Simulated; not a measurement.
# MgSiH2O4: single points about a listed cell, part 2 of 2

A set of self-consistent runs on MgSiH2O4 under random distortions, further strains and shifts, distortions that keep the symmetry, to map its energy surface near the listed cell.

DFT PBE, scalar-relativistic, plane waves, PAW. The steps go on from the part before.

**7. A distortion of lower symmetry**

What differs from the listed cell: strain xx, yy, zz, yz, xz, xy = -0.8, -4.2, -1.7, +0.3, -1.0, -0.2 %; atoms moved by 0.25 Å root mean square, at most 0.48 Å.

Input file input.yaml:

```yaml
crystal:
  lattice:
    - [4.3016740842, -0.009797222, -0.0431337873]
    - [-0.0064627141, 2.7384750051, 0.0087504005]
    - [-0.3254200066, 0.0152990497, 4.7141374574]
  atoms:
    - { symbol: Mg, position: [0.5035855875, 0.4160759097, 0.4799666172] }
    - { symbol: Si, position: [0.0117626506, 0.1539721528, 0.0407562691] }
    - { symbol: H, position: [0.9914521568, -0.003248697, 0.518389334] }
    - { symbol: H, position: [0.4480126231, 0.509973395, 0.9822988615] }
    - { symbol: O, position: [0.1655157675, 0.0264931417, 0.3123154663] }
    - { symbol: O, position: [0.2794712944, 0.4701182819, 0.8136622964] }
    - { symbol: O, position: [0.8009504221, -0.072191713, 0.6563927031] }
    - { symbol: O, position: [0.7907494981, 0.4988110258, 0.0960174523] }
basis:
  ecutwfc: 420
kpoints:
  mp_grid: { grid: [6, 8, 6] }
hamiltonian:
  xc: pbe
scf:
  occupations: { method: gaussian, width: 0.02 }
output:
  forces: true
  stress: true
  eigenvalues: true
```

Command:

```console
> dft run input.yaml --threads 1 --pin off --max-ram 2560MiB --backend cpu --events-out ev --progress --plain --runs-dir out
```

The program printed (excerpt; [...] marks lines left out):

```text
Warning: RAYON_NUM_THREADS=1 ignored (pool sized by the plan → 1); use --threads N
[...]
Pseudopotentials: kind: paw
Pseudopotential: Mg, paw, valence charge 10, recommended cutoff 420 eV (normal), Mg.paw
Pseudopotential: Si, paw, valence charge 4, recommended cutoff 420 eV (normal), Si.paw
Pseudopotential: H, paw, valence charge 1, recommended cutoff 420 eV (normal), H.paw
Pseudopotential: O, paw, valence charge 6, recommended cutoff 420 eV (normal), O.paw
Functional definition: PBE
[...]
Crystal: 8 atoms, lattice volume = 55.493 Å³
Basis set: ecut = 420 eV, 1077 PW (Γ), exchange–correlation on 60×40×64 points (8 copies of the dense FFT grid, shifted against one another)
Bands: 28, of which v1, the nominal top of the filled ones, is band 20 counted from 1 (19 counted from 0)
Symmetry: 1 space group operations
Space group: P1 (ITA 1), of the structure as read, at distance tolerance 3.8e-5 Å
[...]
SCF converged after 6 iterations
Free energy (F): -4861.887514 eV
[...]
E sigma→0 (E₀):  -4861.887514 eV
Fermi energy:    10.517631 eV
[...]
--- Forces (eV/Å), atoms counted from 1 ---
  atom   1  Mg     1.51964862     1.04145440     0.60860109
  atom   2  Si     4.36853550    -8.83997733   -15.28273564
  atom   3  H     -2.16499346    -0.72504068     1.48898673
  atom   4  H      0.54029862    -0.00072535    -2.16025010
  atom   5  O      8.30503772    -2.93531117     7.36448355
  atom   6  O     -1.24221662    -0.71172043     4.70548935
  atom   7  O      0.76996933     1.40919810    -0.55621587
  atom   8  O    -12.09619792    10.76212202     3.83158171
[...]
--- Stress (GPa, compression-positive) ---
       58.232583     -38.565592      11.698906
      -38.565600      61.462032      -1.410525
       11.698904      -1.410524      41.765159
  P = ⅓ Tr σ = 53.8199 GPa (538.199 kbar)
--- Band table (eV; the first three rows and the last of 148) ---
[... band rows left out ...]
[...]
```

It took 35 s on 1 thread of an x86-64 CPU, shared host; peak memory 0.5 GiB.

**8. A change within the space group**

The change: strain xx, yy, zz, yz, xz, xy = -1.7, -7.3, -0.9, +0.0, -2.3, +0.0 %; atoms moved by 0.03 Å root mean square, at most 0.04 Å.

Input file input.yaml:

```yaml
crystal:
  lattice:
    - [4.2599275142, 0.0, -0.1001397474]
    - [0.0, 2.6508852121, 0.0]
    - [-0.3857523616, 0.0, 4.7579830924]
  atoms:
    - { symbol: Mg, position: [0.4918315117, 0.5, 0.4758746415] }
    - { symbol: Si, position: [0.0019787434, 0.0, 0.0109736587] }
    - { symbol: H, position: [0.9802262356, 0.0, 0.5252776642] }
    - { symbol: H, position: [0.4650030428, 0.5, 0.9666183163] }
    - { symbol: O, position: [0.2294792681, 0.0, 0.3066921236] }
    - { symbol: O, position: [0.2463580232, 0.5, 0.8552279132] }
    - { symbol: O, position: [0.8014626979, 0.0, 0.6541068958] }
    - { symbol: O, position: [0.7751604773, 0.5, 0.1050277866] }
basis:
  ecutwfc: 420
kpoints:
  mp_grid: { grid: [6, 8, 6] }
hamiltonian:
  xc: pbe
scf:
  occupations: { method: gaussian, width: 0.02 }
output:
  forces: true
  stress: true
  eigenvalues: true
```

Command:

```console
> dft run input.yaml --threads 1 --pin off --max-ram 2560MiB --backend cpu --events-out ev --progress --plain --runs-dir out
```

The program printed (excerpt; [...] marks lines left out):

```text
Warning: RAYON_NUM_THREADS=1 ignored (pool sized by the plan → 1); use --threads N
[...]
Pseudopotentials: kind: paw
Pseudopotential: Mg, paw, valence charge 10, recommended cutoff 420 eV (normal), Mg.paw
Pseudopotential: Si, paw, valence charge 4, recommended cutoff 420 eV (normal), Si.paw
Pseudopotential: H, paw, valence charge 1, recommended cutoff 420 eV (normal), H.paw
Pseudopotential: O, paw, valence charge 6, recommended cutoff 420 eV (normal), O.paw
Functional definition: PBE
[...]
Crystal: 8 atoms, lattice volume = 53.627 Å³
Basis set: ecut = 420 eV, 1053 PW (Γ), exchange–correlation on 60×36×64 points (8 copies of the dense FFT grid, shifted against one another)
Bands: 28, of which v1, the nominal top of the filled ones, is band 20 counted from 1 (19 counted from 0)
Symmetry: 2 space group operations
Space group: Pm (ITA 6), of the structure as read, at distance tolerance 3.8e-5 Å
[...]
SCF converged after 6 iterations
Free energy (F): -4866.491968 eV
[...]
E sigma→0 (E₀):  -4866.491968 eV
Fermi energy:    11.341148 eV
[...]
--- Forces (eV/Å), atoms counted from 1 ---
  atom   1  Mg     0.98851722     0.00000000     0.58939494
  atom   2  Si    -0.06714551    -0.00000000    -2.00585427
  atom   3  H     -0.34663303     0.00000000     0.07540804
  atom   4  H      0.31946323     0.00000000     0.21455457
  atom   5  O      0.13558028     0.00000000     0.73479729
  atom   6  O     -0.24593183     0.00000000     0.03741050
  atom   7  O     -0.04790084     0.00000000     0.03039130
  atom   8  O     -0.73593329     0.00000000     0.32390194
[...]
--- Stress (GPa, compression-positive) ---
       24.592324       0.000000      13.643906
        0.000000      41.804865       0.000000
       13.643906       0.000000      18.211509
  P = ⅓ Tr σ = 28.2029 GPa (282.029 kbar)
--- Band table (eV; the first three rows and the last of 100) ---
[... band rows left out ...]
[...]
```

Wall time 22 s (1 thread of an x86-64 CPU, shared host); peak memory 0.44 GiB.

**9. All points side by side**

This closing draws on all 2 parts.

```
step                                    case  energy (meV/atom)  pressure (GPa)  largest force (eV/Å)  gap on the mesh (eV)
   2  random moves and strain, cell strained               +0.0             4.3                  0.76                  5.16
   5    a distortion that keeps the symmetry             +422.6            48.3                  8.82                  4.57
   6    a distortion that keeps the symmetry             +483.0            25.8                  6.63                  3.32
   7          a distortion of lower symmetry             +658.9            53.8                 18.19                  3.95
   8         a change within the space group              +83.3            28.2                  2.01                  6.10
```

Energies are counted from step 2, with the smearing taken to zero. 

In words: Among the distorted cells of the listed formula and level the largest force, 18.19 eV/Å, acts on Si2 in step 7. Among the distorted cells of the listed formula and level the gap runs from 3.32 eV to 6.10 eV. Where forces pass 15 eV/Å atoms stand far too close, the PAW spheres overlap strongly and those numbers are rough.

These are semilocal Kohn-Sham gaps, which aren't the measured quantity. Such gaps usually fall short of the measured ones.
